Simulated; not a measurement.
# Rb6N: one candidate of a structure search

The task: take a trial cell of Rb6N to zero force and stress.

Program: an electronic-structure code. Level of theory: DFT PBE, scalar-relativistic, plane waves, PAW. These are calculated values, not measurements.

### 1 Starting point

The structure is cubic, space group Im-3m (No. 229). Conventional cell: a = 8.928 Å, b = 8.928 Å, c = 8.928 Å, α = 90.00°, β = 90.00°, γ = 90.00°. Rb (site symmetry 4mm) is surrounded by 1 N at 2.60 Å. N (site symmetry m-3m) is surrounded by 6 Rb at 2.60 Å.

Coordinates:

```cif
data_structure
_symmetry_space_group_name_H-M 'P 1'
_symmetry_Int_Tables_number 1
_cell_length_a 7.7321
_cell_length_b 7.7321
_cell_length_c 7.7321
_cell_angle_alpha 109.471
_cell_angle_beta 109.471
_cell_angle_gamma 109.471
_cell_volume 355.85
loop_
_atom_site_label
_atom_site_type_symbol
_atom_site_fract_x
_atom_site_fract_y
_atom_site_fract_z
_atom_site_occupancy
Rb1 Rb 0.00000 0.29139 0.29139 1
Rb2 Rb 0.00000 0.70861 0.70861 1
Rb3 Rb 0.29139 0.00000 0.29139 1
Rb4 Rb 0.70861 0.00000 0.70861 1
Rb5 Rb 0.29139 0.29139 0.00000 1
Rb6 Rb 0.70861 0.70861 0.00000 1
N1 N 0.00000 0.00000 0.00000 1
```

A structure generator made this guess: species swapped into a database cell of RhF6 (Im-3m, No. 229), with N on the Rh sites and Rb on the F sites. Lengths come from tabulated atomic sizes and are only a guess.

### 2 A first look at the guess

Contents of input.yaml:

```yaml
crystal:
  lattice:
    - [-4.46410736, 4.46410736, 4.46410736]
    - [4.46410736, -4.46410736, 4.46410736]
    - [4.46410736, 4.46410736, -4.46410736]
  atoms:
    - { symbol: Rb, position: [0.0, 0.29139286, 0.29139286] }
    - { symbol: Rb, position: [0.0, 0.70860714, 0.70860714] }
    - { symbol: Rb, position: [0.29139286, 0.0, 0.29139286] }
    - { symbol: Rb, position: [0.70860714, 0.0, 0.70860714] }
    - { symbol: Rb, position: [0.29139286, 0.29139286, 0.0] }
    - { symbol: Rb, position: [0.70860714, 0.70860714, 0.0] }
    - { symbol: "N", position: [0.0, 0.0, 0.0] }
basis:
  ecutwfc: 420
kpoints:
  mp_grid: { grid: [4, 4, 4] }
hamiltonian:
  xc: pbe
scf:
  occupations: { method: gaussian, width: 0.1 }
  lower_state_search: "off"
output:
  forces: true
  stress: true
  eigenvalues: true
```

Run with:

```sh
dft run input.yaml --threads 1 --pin off --max-ram 2048MiB --backend cpu --events-out ev --progress --plain --runs-dir out
```

The log of the run, cut to the lines that bear on the results:

```text
Warning: RAYON_NUM_THREADS=1 ignored (pool sized by the plan → 1); use --threads N
[...]
Pseudopotentials: kind: paw
Pseudopotential: Rb, paw, valence charge 9, recommended cutoff 420 eV (normal), Rb.paw
Pseudopotential: N, paw, valence charge 5, recommended cutoff 420 eV (normal), N.paw
Functional definition: PBE
[...]
Crystal: 7 atoms, lattice volume = 355.847 Å³
Basis set: ecut = 420 eV, 6963 PW (Γ), exchange–correlation on 108×108×108 points (8 copies of the dense FFT grid, shifted against one another)
Bands: 37, of which v1, the nominal top of the filled ones, is band 30 counted from 1 (29 counted from 0)
Symmetry: 48 space group operations
Space group: Im-3m (ITA 229), of the structure as read, at distance tolerance 7.1e-5 Å
[...]
Free energy (F): -19985.297530 eV
[...]
E sigma→0 (E₀):  -19985.280750 eV
Entropy (-TS):   -0.033559 eV (-4.794 meV/atom)
Fermi energy:    4.127007 eV
[...]
--- Forces (eV/Å), atoms counted from 1 ---
  atom   1  Rb     0.68070018    -0.00000000    -0.00000000
  atom   2  Rb    -0.68070018     0.00000000    -0.00000000
  atom   3  Rb     0.00000000     0.68070018     0.00000000
  atom   4  Rb    -0.00000000    -0.68070018    -0.00000000
  atom   5  Rb    -0.00000000     0.00000000     0.68070018
  atom   6  Rb    -0.00000000     0.00000000    -0.68070018
  atom   7  N     -0.00000000     0.00000000     0.00000000
[...]
--- Stress (GPa, compression-positive) ---
        2.969836      -0.000000       0.000000
       -0.000000       2.969836       0.000000
       -0.000000      -0.000000       2.969836
  P = ⅓ Tr σ = 2.9698 GPa (29.698 kbar)
--- Band table (eV; the first three rows and the last of 8) ---
[...]
```

Wall time 5.5 s (1 thread of Intel Xeon Platinum 8488C (Sapphire Rapids), shared host); peak memory 0.57 GiB.

Read-out: pressure 3.0 GPa, largest force 0.68 eV/Å, gap on this mesh none (metal). A cheap, loose relaxation comes first.

### 3 Spin check on a coarse mesh

input.yaml: that of step 2 with these lines changed.

```diff
@@ -12,3 +12,3 @@
     - { symbol: Rb, position: [0.70860714, 0.70860714, 0.0] }
-    - { symbol: "N", position: [0.0, 0.0, 0.0] }
+    - { symbol: "N", position: [0.0, 0.0, 0.0], spin: 1.0 }
 basis:
@@ -26 +26,4 @@
   eigenvalues: true
+  populations: true
+magnetization:
+  spin_polarized: true
```

Run with:

```sh
dft run input.yaml --threads 1 --pin off --max-ram 2048MiB --backend cpu --events-out ev --progress --plain --runs-dir out
```

The log of the run, cut to the lines that bear on the results:

```text
[...]
SCF converged after 21 iterations
Magnetization: 0.1573 μB (29.5786 up, 29.4214 down)
Absolute magnetization: 0.1623 μB (∫|ρ↑−ρ↓|, with the PAW one-centre terms)
Spin contamination: 0.0001 ħ² per cell (⟨S²⟩ above its minimum at these occupations)
[...]
Free energy (F): -19985.297560 eV
[...]
E sigma→0 (E₀):  -19985.281499 eV
Entropy (-TS):   -0.032123 eV (-4.589 meV/atom)
Fermi energy:    4.124420 eV
[...]
        0.000000      -0.000000       2.969435
  P = ⅓ Tr σ = 2.9694 GPa (29.694 kbar)
--- Band table (eV; the first three rows and the last of 16) ---
[...]
--- Löwdin populations: 7 sites ---
  site symbol       q [e]    m [muB]
     0     Rb      8.6024     0.0159
     1     Rb      8.6024     0.0159
     2     Rb      8.6024     0.0159
     3     Rb      8.6024     0.0159
     4     Rb      8.6024     0.0159
     5     Rb      8.6024     0.0159
     6      N      6.6380     0.0409
  spilling = 0.012674 (of n_electrons = 59.000000)
```

It took 27 s on 1 thread of Intel Xeon Platinum 8488C (Sapphire Rapids), shared host; peak memory 0.67 GiB.

Site by site:

| atom | moment in the atom's sphere (μB) | Löwdin electrons |
| --- | --- | --- |
| Rb1 | 0.00 | 8.60 |
| Rb2 | 0.00 | 8.60 |
| Rb3 | 0.00 | 8.60 |
| Rb4 | 0.00 | 8.60 |
| Rb5 | 0.00 | 8.60 |
| Rb6 | 0.00 | 8.60 |
| N7 | 0.03 | 6.64 |

The Löwdin counts miss 0.75 of the 59 electrons, which the atomic orbitals do not span, so they are no charges.

The same cell is solved with trial moments on N. The largest site moment that stays is 0.03 μB and the cell's total 0.16 μB. The workflow keeps spin only above 0.25 μB on a site, so the next run goes without spin.

(Continued in part 2 of 3.)
